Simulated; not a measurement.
# GdBi (Fm-3m): seeking the equilibrium cell

Aim: the volume at which the pressure of GdBi (Fm-3m) vanishes.

Program: an electronic-structure code. Level of theory: DFT PBE+U (U_eff = 6 eV on Gd 4f), scalar-relativistic, plane waves, PAW. These are calculated values, not measurements.

### 1 The starting structure

Symmetry: Fm-3m, No. 225, cubic system. The conventional cell has a = 6.388 Å, b = 6.388 Å, c = 6.388 Å, α = 90.00°, β = 90.00°, γ = 90.00°. Around Gd (site symmetry m-3m) lie 6 Bi at 3.19 Å. Bi (site symmetry m-3m) has 6 Gd at 3.19 Å as nearest neighbours.

Structure file:

```cif
data_structure
_symmetry_space_group_name_H-M 'P 1'
_symmetry_Int_Tables_number 1
_cell_length_a 4.5172
_cell_length_b 4.5172
_cell_length_c 4.5172
_cell_angle_alpha 60.000
_cell_angle_beta 60.000
_cell_angle_gamma 60.000
_cell_volume 65.18
loop_
_atom_site_label
_atom_site_type_symbol
_atom_site_fract_x
_atom_site_fract_y
_atom_site_fract_z
_atom_site_occupancy
Gd1 Gd 0.00000 0.00000 0.00000 1
Bi1 Bi 0.50000 0.50000 0.50000 1
```

The moments start at Gd 7.00 μB.

### 2 First run, at the start cell

The input, input.yaml:

```yaml
crystal:
  lattice:
    - [0.0, 3.1941487437, 3.1941487437]
    - [3.1941487437, 0.0, 3.1941487437]
    - [3.1941487437, 3.1941487437, 0.0]
  atoms:
    - { symbol: Gd, position: [0.0, 0.0, 0.0], spin: 7.0 }
    - { symbol: Bi, position: [0.5, 0.5, 0.5] }
basis:
  ecutwfc: 420
  ecutrho_ratio: 4
kpoints:
  mp_grid: { grid: [4, 4, 4] }
hamiltonian:
  xc: pbe
  hubbard: { sites: [{ species: Gd, l: f, u_eff: 6.0 }] }
scf:
  occupations: { method: gaussian, width: 0.05 }
output:
  forces: true
  stress: true
  eigenvalues: true
  populations: true
  hubbard: { sites: [{ species: Gd, l: f }] }
magnetization:
  spin_polarized: true
```

Command:

```bash
dft run input.yaml --threads 8 --pin off --max-ram 22528MiB --backend cpu --events-out ev --progress --plain --runs-dir out
```

Output:

```text
Warning: RAYON_NUM_THREADS=8 ignored (pool sized by the plan → 8); use --threads N
Gd: projections on atomic orbitals take those of the free atom [Kr 4d10] 4f7 5s2 5p6 5d1 6s2, of charge +0.00 (hamiltonian.pseudopotentials.projection_atoms); the dataset's partial waves leave at most 2.5e-4 of an orbital's norm unspanned inside its sphere
Bi: projections on atomic orbitals take those of the free atom [Xe 4f14] 5d10 6s2 6p3, of charge +0.00 (hamiltonian.pseudopotentials.projection_atoms); the dataset's partial waves leave at most 4.7e-5 of an orbital's norm unspanned inside its sphere
Engine: dft, x86_64-unknown-linux-gnu
Pseudopotentials: kind: paw
Pseudopotential: Gd, paw, valence charge 18, recommended cutoff 420 eV (normal), Gd.paw
Pseudopotential: Bi, paw, valence charge 15, recommended cutoff 420 eV (normal), Bi.paw
Functional definition: PBE
  parameter kappa = 0.804
  parameter beta = 0.06672455060314922
  exchange = pbe_x(kappa = kappa, mu = beta*pi^2/3)
  correlation = pbe_c(beta = beta)
Crystal: 2 atoms, lattice volume = 65.177 Å³
Basis set: ecut = 420 eV, 1243 PW (Γ), exchange–correlation on 64×64×64 points (8 copies of the dense FFT grid, shifted against one another)
Bands: 24, of which v1, the nominal top of the filled ones, is band 17 counted from 1 (16 counted from 0)
Symmetry: 48 space group operations
Space group: Fm-3m (ITA 225), of the structure as read, at distance tolerance 4.0e-5 Å
Magnetic group: BNS 225.116 (UNI 1618), of the structure as read, at distance tolerance 4.0e-5 Å
k-points: 8 of 64
Non-local potential: Gd, projectors of the file, l = 0: 3, l = 1: 2, l = 2: 2, l = 3: 3
Non-local potential: Bi, projectors of the file, l = 0: 2, l = 1: 2, l = 2: 2, l = 3: 2
PAW form: soft (Blöchl's): semilocal exchange-correlation on the pseudo side does not see the compensation charge
PAW one-centre angular grid: Gd, 590 points (default); XC on 64 Gauss nodes
PAW one-centre angular grid: Bi, 590 points (default); XC on 64 Gauss nodes
Initial density: superposition of atomic densities (chi_scale 0.1, normalization cell, long waves kept (reshape's long-wave potential 0.00 eV rms))
Starting moments: Σ|m| = 7 μB on 1 of 2 sites
Initial wavefunctions: pseudopotential atomic-orbital guess
Functional: x = pbe(κ = 0.804, μ = 0.2195149727645171), c = pbe(β = 0.06672455060314922)
SCF iter   1: F=—  HF=-21729.990294 eV  |F-HF|=—  |Δ(HF+E_count)|=         —  Δρ=2.77e-2 (↑2.77e-2 ↓2.50e-2)  dr2=1.15e0  dr2_m=2.31e-1  M=7.067 μB ∫|m|=7.127 μB  β_m=0.30  ethr=3.10e-3  ⟨swp⟩=5.4  Hψ=1491  notcnv=0
Mixer restart at iter 1: flushing history
preconditioner: auto → Kerker (q_TF=auto, 2.436 Å⁻¹)  [metal: Δε(μ)=0.035 eV  Ē_g=15.655 eV  σ=0.050 eV  W_gap=0.37  n_scr=14 (ndim 8)  ℏωp=25.6 eV  f_vac=0.000  D(μ)=1.26/eV (n_scr^D=8)]
spin=Collinear: Kerker preconditioning applied to the charge; magnetization (m = ρ↑ − ρ↓) channel mixes plain (no charge-response kernel on spin).
SCF iter   2: F=—  HF=-21729.857569 eV  |F-HF|=—  |Δ(HF+E_count)|=   1.33e-1  Δρ=2.30e-2 (↑1.83e-2 ↓2.30e-2)  dr2=4.67e-1  dr2_m=1.62e-1  M=7.058 μB ∫|m|=7.155 μB  β_m=0.65  ethr=3.10e-3  ⟨swp⟩=2.1  Hψ=614  notcnv=0  defer=7
preconditioner: auto → none  [insulator: Δε(μ)=0.275 eV  Ē_g=15.914 eV  σ=0.050 eV  W_gap=0.63  n_scr=14 (ndim 8)  ℏωp=25.6 eV  f_vac=0.000  D(μ)=1.53/eV (n_scr^D=14)  ε∞_Penn≈3.6]
SCF iter   3: F=—  HF=-21730.419810 eV  |F-HF|=—  |Δ(HF+E_count)|=   5.62e-1  Δρ=1.22e-2 (↑1.22e-2 ↓4.17e-3)  dr2=1.52e-1  dr2_m=2.55e-2  M=7.042 μB ∫|m|=7.213 μB  β_m=0.59  ethr=1.42e-3  ⟨swp⟩=3.3  Hψ=865  notcnv=0  defer=12
SCF iter   4: F=—  HF=-21730.391864 eV  |F-HF|=—  |Δ(HF+E_count)|=   2.79e-2  Δρ=2.56e-3 (↑1.24e-3 ↓2.56e-3)  dr2=2.01e-2  dr2_m=5.87e-4  M=7.010 μB ∫|m|=7.212 μB  β_m=0.58  ethr=4.62e-4  ⟨swp⟩=2.9  Hψ=904  notcnv=0  defer=12
SCF iter   5: F=—  HF=-21730.385227 eV  |F-HF|=—  |Δ(HF+E_count)|=   6.64e-3  Δρ=1.01e-3 (↑6.19e-4 ↓1.01e-3)  dr2=1.81e-4  dr2_m=3.52e-4  M=7.005 μB ∫|m|=7.202 μB  β_m=0.67  ethr=6.09e-5  ⟨swp⟩=3.3  Hψ=780  notcnv=0  defer=12
SCF iter   6: F=—  HF=-21730.385019 eV  |F-HF|=—  |Δ(HF+E_count)|=   2.07e-4  Δρ=6.28e-4 (↑2.16e-4 ↓6.28e-4)  dr2=3.76e-4  dr2_m=3.98e-5  M=7.003 μB ∫|m|=7.196 μB  β_m=0.73  ethr=5.48e-7  ⟨swp⟩=2.1  Hψ=762  notcnv=0  defer=12
SCF iter   7: F=—  HF=-21730.385523 eV  |F-HF|=—  |Δ(HF+E_count)|=   5.03e-4  Δρ=1.46e-4 (↑5.69e-5 ↓1.46e-4)  dr2=1.39e-5  dr2_m=2.59e-6  M=7.003 μB ∫|m|=7.194 μB  β_m=0.76  ethr=5.48e-7  ⟨swp⟩=2.0  Hψ=716  notcnv=0  defer=12
SCF iter   8: F=—  HF=-21730.385544 eV  |F-HF|=—  |Δ(HF+E_count)|=   2.14e-5  Δρ=5.36e-5 (↑1.86e-5 ↓5.36e-5)  dr2=2.01e-6  dr2_m=5.03e-7  M=7.002 μB ∫|m|=7.194 μB  β_m=0.85  ethr=4.21e-8  ⟨swp⟩=2.2  Hψ=595  notcnv=0  defer=12
SCF iter   9: F=—  HF=-21730.385547 eV  |F-HF|=—  |Δ(HF+E_count)|=   3.03e-6  Δρ=5.79e-6 (↑4.56e-6 ↓5.79e-6)  dr2=3.25e-9  dr2_m=1.53e-8  M=7.002 μB ∫|m|=7.193 μB  β_m=0.93  ethr=6.08e-9  ⟨swp⟩=2.0  Hψ=632  notcnv=0  defer=12
SCF iter  10: F=-21730.385547 eV  HF=-21730.385547 eV  |F-HF|=1.75e-9  |Δ(HF+E_count)|=   1.05e-7  Δρ=1.92e-6 (↑3.09e-7 ↓1.92e-6)  dr2=2.45e-9  dr2_m=6.19e-10  M=7.002 μB ∫|m|=7.193 μB  ethr=9.84e-12  ⟨swp⟩=5.9  Hψ=1632  notcnv=0
SCF 1 converged in 10 iterations: F = -21730.385547 eV  dr2 = 2.45e-9
SCF converged after 10 iterations
Magnetization: 7.0022 μB (20.0011 up, 12.9989 down)
Absolute magnetization: 7.1943 μB (∫|ρ↑−ρ↓|, with the PAW one-centre terms)
Spin contamination: 0.0136 ħ² per cell (⟨S²⟩ above its minimum at these occupations)
Per-site moments (μB) at R_I (Å): [(7.054539446661349, 1.31758635677625), (-0.06992130859922543, 1.31758635677625)]
Free energy (F): -21730.385547 eV
Harris-Foulkes:  -21730.385547 eV  (|F-HF|=1.75e-9)
Internal energy: -21730.385354 eV  (E = F + TS)
E sigma→0 (E₀):  -21730.385451 eV
Entropy (-TS):   -0.000193 eV (-0.097 meV/atom)
Fermi energy:    11.397173 eV
--- Per-component energies (eV) ---
  E_band       = -153.859432
  E_kinetic    = 707.985113
  E_local      = -3671.379511  (includes V_loc(G=0)·N_el)
  E_nonlocal   = 842.520993
  E_hartree    = 1386.716932
  E_xc         = -384.880698
  E_vxc        = -397.907067  (∫ρ·V_xc dr)
  E_hubbard    = 0.073527  (on-site DFT+U / exact-exchange correction)
  E_vhub       = -20.913140  (the Hubbard potential's part of the band-sum identity)
  E_paw        = -17111.369209  (= ΣΔE_a)
  E_vpaw       = -387.596757  (= ΣTr[D̂ρ^β])
  E_aug_tail   = -0.000443  (compensation charges beyond the density's cutoff)
  E_ewald      = -3500.052059
  E_smearing   = -0.000193  (= −TS)
  E_closure    = 0.000000  (closes the sum)
  Σ components = -21730.385547   (vs F -21730.385547, Δ=0.00e0)
--- Forces (eV/Å), atoms counted from 1 ---
  atom   1  Gd    -0.00000000    -0.00000000    -0.00000000
  atom   2  Bi     0.00000000     0.00000000     0.00000000
  max |Σ_I F_I| component: 1.67e-28 eV/Å
--- Stress (GPa, compression-positive) ---
        0.361678      -0.000000       0.000000
        0.000000       0.361678       0.000000
        0.000000       0.000000       0.361678
  P = ⅓ Tr σ = 0.3617 GPa (3.617 kbar)
--- Band table (eV; the first three rows and the last of 16) ---
  k-point 0 ↑: bands = ["-34.4546", "-11.7534", "-11.7534", "-11.7534", "-10.4215", "-10.4215", "-10.3670", "-10.3670", "-10.3670", "0.4709", "2.8138", "2.8204", "2.8204", "2.8204", "2.8465", "2.8465", "2.8465", "12.2720", "12.2720", "12.2720", "12.4420", "12.4420", "12.4420", "12.9221"]
  k-point 1 ↑: bands = ["-34.4533", "-11.8024", "-11.7976", "-11.7976", "-10.3728", "-10.3728", "-10.3599", "-10.3594", "-10.3594", "0.9211", "2.8211", "2.8324", "2.8324", "2.8386", "2.8386", "2.8471", "2.8506", "9.0389", "10.4059", "10.4059", "12.8363", "12.9389", "12.9389", "15.7641"]
  k-point 2 ↑: bands = ["-34.4520", "-11.8505", "-11.8390", "-11.8390", "-10.3588", "-10.3588", "-10.3529", "-10.3200", "-10.3200", "1.4516", "2.8278", "2.8278", "2.8280", "2.8477", "2.8478", "2.8478", "2.9347", "7.3487", "9.6188", "9.6188", "13.7756", "13.7756", "14.0206", "14.5960"]
  k-point 7 ↓: bands = ["-31.3459", "-10.5194", "-10.4313", "-10.3831", "-10.3831", "-10.3678", "-9.5526", "-9.5526", "-9.4333", "1.3984", "9.3754", "9.4010", "9.4010", "13.6868", "13.6868", "14.0789", "14.0789", "14.0984", "14.1322", "14.1427", "14.5084", "14.5084", "14.6437", "15.4236"]
Occupation matrices written to <dir>
--- Löwdin populations: 2 sites ---
  site symbol       q [e]    m [muB]
     0     Gd     17.5160     7.1270
     1     Bi     15.4435    -0.1263
  spilling = 0.001227 (of n_electrons = 33.000000)
--- Occupation matrices: 1 shell (run DFT+U table (all-electron-ortho-atomic); ε = 1.12e-3) ---
  Gd0 f_4F: site group Oh (m-3m)
  Gd0 f_4F up     Tr n = 6.9977  λ = 1.000 1.000 1.000 1.000 1.000 1.000 1.000  [7× z3 0.14 (T1u 0.43) T1u(0.43)]
  Gd0 f_4F dn     Tr n = 0.0223  λ = 0.000 0.002 0.002 0.002 0.005 0.005 0.005  [xyz 1.00 (A2u 1.00) A2u(1.00) | 3× z(x2-y2) 0.33 (T2u 1.00) T2u(1.00) | 3× z3 0.33 (T1u 1.00) T1u(1.00)]
  Tr n, λ and their labels are of the run-group-symmetrised matrices; stabiliser: 48 of 96 elements of G0×{1,Θ} (closed), max defect 4.1e-15 at τ = 2.4e-4
```

Wall time 2.2 s (8 threads of Intel Xeon at 2.70GHz, shared host); peak memory 0.47 GiB.

This gives: volume 32.589 Å³/atom, pressure 0.36 GPa, a metal on this mesh, moments in the atoms' spheres Gd 7.05; Bi -0.07 μB.

### 3 The same volume, run 2

Edit input.yaml of step 2 so:

```diff
@@ -12,3 +12,3 @@
 kpoints:
-  mp_grid: { grid: [4, 4, 4] }
+  mp_grid: { grid: [8, 8, 8] }
 hamiltonian:
@@ -18,2 +18,3 @@
   occupations: { method: gaussian, width: 0.05 }
+  lower_state_search: "off"
 output:
@@ -26 +27,7 @@
   spin_polarized: true
+checkpoint:
+  read: start.run
+  write: ck
+  compress: false
+  write_wavefunctions: false
+  write_every: 100000
```

start.run holds the state that an earlier run reached from these same starting moments.

Command:

```bash
dft run input.yaml --threads 8 --pin off --max-ram 22528MiB --backend cpu --events-out ev --progress --plain --runs-dir out
```

Output:

```text
Warning: RAYON_NUM_THREADS=8 ignored (pool sized by the plan → 8); use --threads N
Gd: projections on atomic orbitals take those of the free atom [Kr 4d10] 4f7 5s2 5p6 5d1 6s2, of charge +0.00 (hamiltonian.pseudopotentials.projection_atoms); the dataset's partial waves leave at most 2.5e-4 of an orbital's norm unspanned inside its sphere
Bi: projections on atomic orbitals take those of the free atom [Xe 4f14] 5d10 6s2 6p3, of charge +0.00 (hamiltonian.pseudopotentials.projection_atoms); the dataset's partial waves leave at most 4.7e-5 of an orbital's norm unspanned inside its sphere
Engine: dft, x86_64-unknown-linux-gnu
Pseudopotentials: kind: paw
Pseudopotential: Gd, paw, valence charge 18, recommended cutoff 420 eV (normal), Gd.paw
Pseudopotential: Bi, paw, valence charge 15, recommended cutoff 420 eV (normal), Bi.paw
Functional definition: PBE
  parameter kappa = 0.804
  parameter beta = 0.06672455060314922
  exchange = pbe_x(kappa = kappa, mu = beta*pi^2/3)
  correlation = pbe_c(beta = beta)
Crystal: 2 atoms, lattice volume = 65.177 Å³
Basis set: ecut = 420 eV, 1243 PW (Γ), exchange–correlation on 64×64×64 points (8 copies of the dense FFT grid, shifted against one another)
Bands: 24, of which v1, the nominal top of the filled ones, is band 17 counted from 1 (16 counted from 0)
Symmetry: 48 space group operations
Space group: Fm-3m (ITA 225), of the structure as read, at distance tolerance 4.0e-5 Å
Magnetic group: BNS 225.116 (UNI 1618), of the structure as read, at distance tolerance 4.0e-5 Å
k-points: 29 of 512
Non-local potential: Gd, projectors of the file, l = 0: 3, l = 1: 2, l = 2: 2, l = 3: 3
Non-local potential: Bi, projectors of the file, l = 0: 2, l = 1: 2, l = 2: 2, l = 3: 2
PAW form: soft (Blöchl's): semilocal exchange-correlation on the pseudo side does not see the compensation charge
PAW one-centre angular grid: Gd, 590 points (default); XC on 64 Gauss nodes
PAW one-centre angular grid: Bi, 590 points (default); XC on 64 Gauss nodes
Initial density: read from a saved state, or passed on in memory by an earlier SCF of this step, an earlier step, the calling program or the single point that the run made first
Stability of the state it starts from, as read at its close in the collinear treatment: not read negative (Ritz values of 1 − χ₀K, real part plus size of imaginary part, from 0.69 to 0.93, by its mixing steps under the symmetry group of the SCF that read it); its run was given moments
Starting moments: Σ|m| = 7 μB on 1 of 2 sites; this step starts from the density that it was given
Initial wavefunctions: pseudopotential atomic-orbital guess
Functional: x = pbe(κ = 0.804, μ = 0.2195149727645171), c = pbe(β = 0.06672455060314922)
iter 1 solved again at ethr=1.06e-6 eV; its pass at ethr=3.10e-3 eV (dr2=3.49e-4 eV) is discarded
SCF iter   1: F=—  HF=-21730.429273 eV  |F-HF|=—  |Δ(HF+E_count)|=         —  Δρ=4.74e-4 (↑4.74e-4 ↓2.31e-4)  dr2=4.23e-4  dr2_m=3.85e-5  M=7.023 μB ∫|m|=7.212 μB  β_m=0.30  ethr=1.06e-6  ⟨swp⟩=3.1  Hψ=9139  notcnv=0
preconditioner: auto → Kerker (q_TF=auto, 2.436 Å⁻¹)  [metal: Δε(μ)=0.040 eV  Ē_g=16.948 eV  σ=0.050 eV  W_gap=0.42  n_scr=14 (ndim 8)  ℏωp=25.6 eV  f_vac=0.000  D(μ)=0.69/eV (n_scr^D=0)]
spin=Collinear: Kerker preconditioning applied to the charge; magnetization (m = ρ↑ − ρ↓) channel mixes plain (no charge-response kernel on spin).
SCF iter   2: F=—  HF=-21730.429289 eV  |F-HF|=—  |Δ(HF+E_count)|=   1.60e-5  Δρ=3.69e-4 (↑3.69e-4 ↓1.72e-4)  dr2=2.55e-4  dr2_m=2.23e-5  M=7.023 μB ∫|m|=7.214 μB  β_m=0.65  ethr=1.06e-6  ⟨swp⟩=1.2  Hψ=1404  notcnv=0
SCF iter   3: F=—  HF=-21730.429325 eV  |F-HF|=—  |Δ(HF+E_count)|=   3.69e-5  Δρ=5.36e-5 (↑5.36e-5 ↓3.39e-5)  dr2=4.96e-6  dr2_m=3.43e-7  M=7.026 μB ∫|m|=7.221 μB  β_m=0.64  ethr=7.73e-7  ⟨swp⟩=2.0  Hψ=1820  notcnv=0
SCF iter   4: F=—  HF=-21730.429332 eV  |F-HF|=—  |Δ(HF+E_count)|=   6.61e-6  Δρ=2.71e-5 (↑2.71e-5 ↓2.07e-5)  dr2=1.12e-6  dr2_m=1.28e-7  M=7.026 μB ∫|m|=7.221 μB  β_m=0.74  ethr=1.50e-8  ⟨swp⟩=2.1  Hψ=2335  notcnv=0
SCF iter   5: F=—  HF=-21730.429333 eV  |F-HF|=—  |Δ(HF+E_count)|=   8.52e-7  Δρ=7.59e-6 (↑7.59e-6 ↓5.94e-6)  dr2=1.82e-7  dr2_m=3.48e-9  M=7.026 μB ∫|m|=7.221 μB  β_m=0.87  ethr=3.40e-9  ⟨swp⟩=2.0  Hψ=1832  notcnv=0
SCF iter   6: F=-21730.429333 eV  HF=-21730.429333 eV  |F-HF|=1.63e-9  |Δ(HF+E_count)|=   7.53e-8  Δρ=2.58e-6 (↑2.13e-6 ↓2.58e-6)  dr2=2.28e-8  dr2_m=4.08e-10  M=7.026 μB ∫|m|=7.221 μB  ethr=3.03e-10  ⟨swp⟩=4.9  Hψ=5518  notcnv=0
SCF 1 converged in 6 iterations: F = -21730.429333 eV  dr2 = 2.28e-8
SCF converged after 6 iterations
Magnetization: 7.0259 μB (20.0129 up, 12.9871 down)
Absolute magnetization: 7.2231 μB (∫|ρ↑−ρ↓|, with the PAW one-centre terms)
Spin contamination: 0.0174 ħ² per cell (⟨S²⟩ above its minimum at these occupations)
Per-site moments (μB) at R_I (Å): [(7.068125182827428, 1.31758635677625), (-0.07511786270175806, 1.31758635677625)]
Free energy (F): -21730.429333 eV
Harris-Foulkes:  -21730.429333 eV  (|F-HF|=1.63e-9)
Internal energy: -21730.428484 eV  (E = F + TS)
E sigma→0 (E₀):  -21730.428908 eV
Entropy (-TS):   -0.000849 eV (-0.425 meV/atom)
Fermi energy:    11.496994 eV
--- Per-component energies (eV) ---
  E_band       = -154.039247
  E_kinetic    = 707.881217
  E_local      = -3671.244028  (includes V_loc(G=0)·N_el)
  E_nonlocal   = 842.574037
  E_hartree    = 1386.577044
  E_xc         = -384.899870
  E_vxc        = -397.925954  (∫ρ·V_xc dr)
  E_hubbard    = 0.071832  (on-site DFT+U / exact-exchange correction)
  E_vhub       = -20.914662  (the Hubbard potential's part of the band-sum identity)
  E_paw        = -17111.336214  (= ΣΔE_a)
  E_vpaw       = -387.568073  (= ΣTr[D̂ρ^β])
  E_aug_tail   = -0.000443  (compensation charges beyond the density's cutoff)
  E_ewald      = -3500.052059
  E_smearing   = -0.000849  (= −TS)
  E_closure    = -0.000000  (closes the sum)
  Σ components = -21730.429333   (vs F -21730.429333, Δ=0.00e0)
--- Forces (eV/Å), atoms counted from 1 ---
  atom   1  Gd    -0.00000000    -0.00000000    -0.00000000
  atom   2  Bi     0.00000000     0.00000000     0.00000000
  max |Σ_I F_I| component: 1.08e-28 eV/Å
--- Stress (GPa, compression-positive) ---
        0.244507      -0.000000       0.000000
        0.000000       0.244507      -0.000000
       -0.000000       0.000000       0.244507
  P = ⅓ Tr σ = 0.2445 GPa (2.445 kbar)
--- Band table (eV; the first three rows and the last of 58) ---
  k-point 0 ↑: bands = ["-34.4468", "-11.7472", "-11.7472", "-11.7472", "-10.4420", "-10.4420", "-10.3877", "-10.3877", "-10.3877", "0.4594", "2.8197", "2.8270", "2.8270", "2.8270", "2.8528", "2.8528", "2.8528", "12.2668", "12.2668", "12.2668", "12.4348", "12.4348", "12.4348", "12.9219"]
  k-point 1 ↑: bands = ["-34.4464", "-11.7618", "-11.7608", "-11.7608", "-10.4266", "-10.4266", "-10.3861", "-10.3861", "-10.3856", "0.5845", "2.8220", "2.8307", "2.8307", "2.8331", "2.8503", "2.8503", "2.8530", "10.7108", "11.3363", "11.3363", "12.5137", "12.5137", "12.6281", "14.1642"]
  k-point 2 ↑: bands = ["-34.4455", "-11.7965", "-11.7924", "-11.7924", "-10.3928", "-10.3928", "-10.3805", "-10.3798", "-10.3798", "0.9097", "2.8271", "2.8390", "2.8390", "2.8449", "2.8449", "2.8534", "2.8570", "9.0296", "10.4012", "10.4012", "12.8273", "12.9350", "12.9350", "15.7609"]
  k-point 28 ↓: bands = ["-31.3320", "-10.5379", "-10.4531", "-10.4045", "-10.4045", "-10.3895", "-9.5376", "-9.5376", "-9.4213", "1.3818", "9.3725", "9.4006", "9.4006", "13.6966", "13.6966", "14.0883", "14.0883", "14.1064", "14.1430", "14.1516", "14.5186", "14.5186", "14.6522", "15.4417"]
Occupation matrices written to <dir>
--- Löwdin populations: 2 sites ---
  site symbol       q [e]    m [muB]
     0     Gd     17.5330     7.1629
     1     Bi     15.4256    -0.1390
  spilling = 0.001253 (of n_electrons = 33.000000)
--- Occupation matrices: 1 shell (run DFT+U table (all-electron-ortho-atomic); ε = 1.63e-4) ---
  Gd0 f_4F: site group Oh (m-3m)
  Gd0 f_4F up     Tr n = 6.9977  λ = 1.000 1.000 1.000 1.000 1.000 1.000 1.000  [3× z3 0.33 (T1u 1.00) T1u(1.00) | 4× z(x2-y2) 0.25 (T2u 0.75) T2u(0.75)]
  Gd0 f_4F dn     Tr n = 0.0217  λ = 0.000 0.002 0.002 0.002 0.005 0.005 0.005  [xyz 1.00 (A2u 1.00) A2u(1.00) | 3× z(x2-y2) 0.33 (T2u 1.00) T2u(1.00) | 3× z3 0.33 (T1u 1.00) T1u(1.00)]
  Tr n, λ and their labels are of the run-group-symmetrised matrices; stabiliser: 48 of 96 elements of G0×{1,Θ} (closed), max defect 4.3e-15 at τ = 3.5e-5
```

Run time: 2.2 s. Hardware: 8 threads of Intel Xeon at 2.70GHz, shared host; peak memory 0.56 GiB.

This gives: volume 32.589 Å³/atom, pressure 0.24 GPa, no gap, moments in the atoms' spheres Gd 7.07; Bi -0.08 μB.

(Continued in part 2 of 2.)
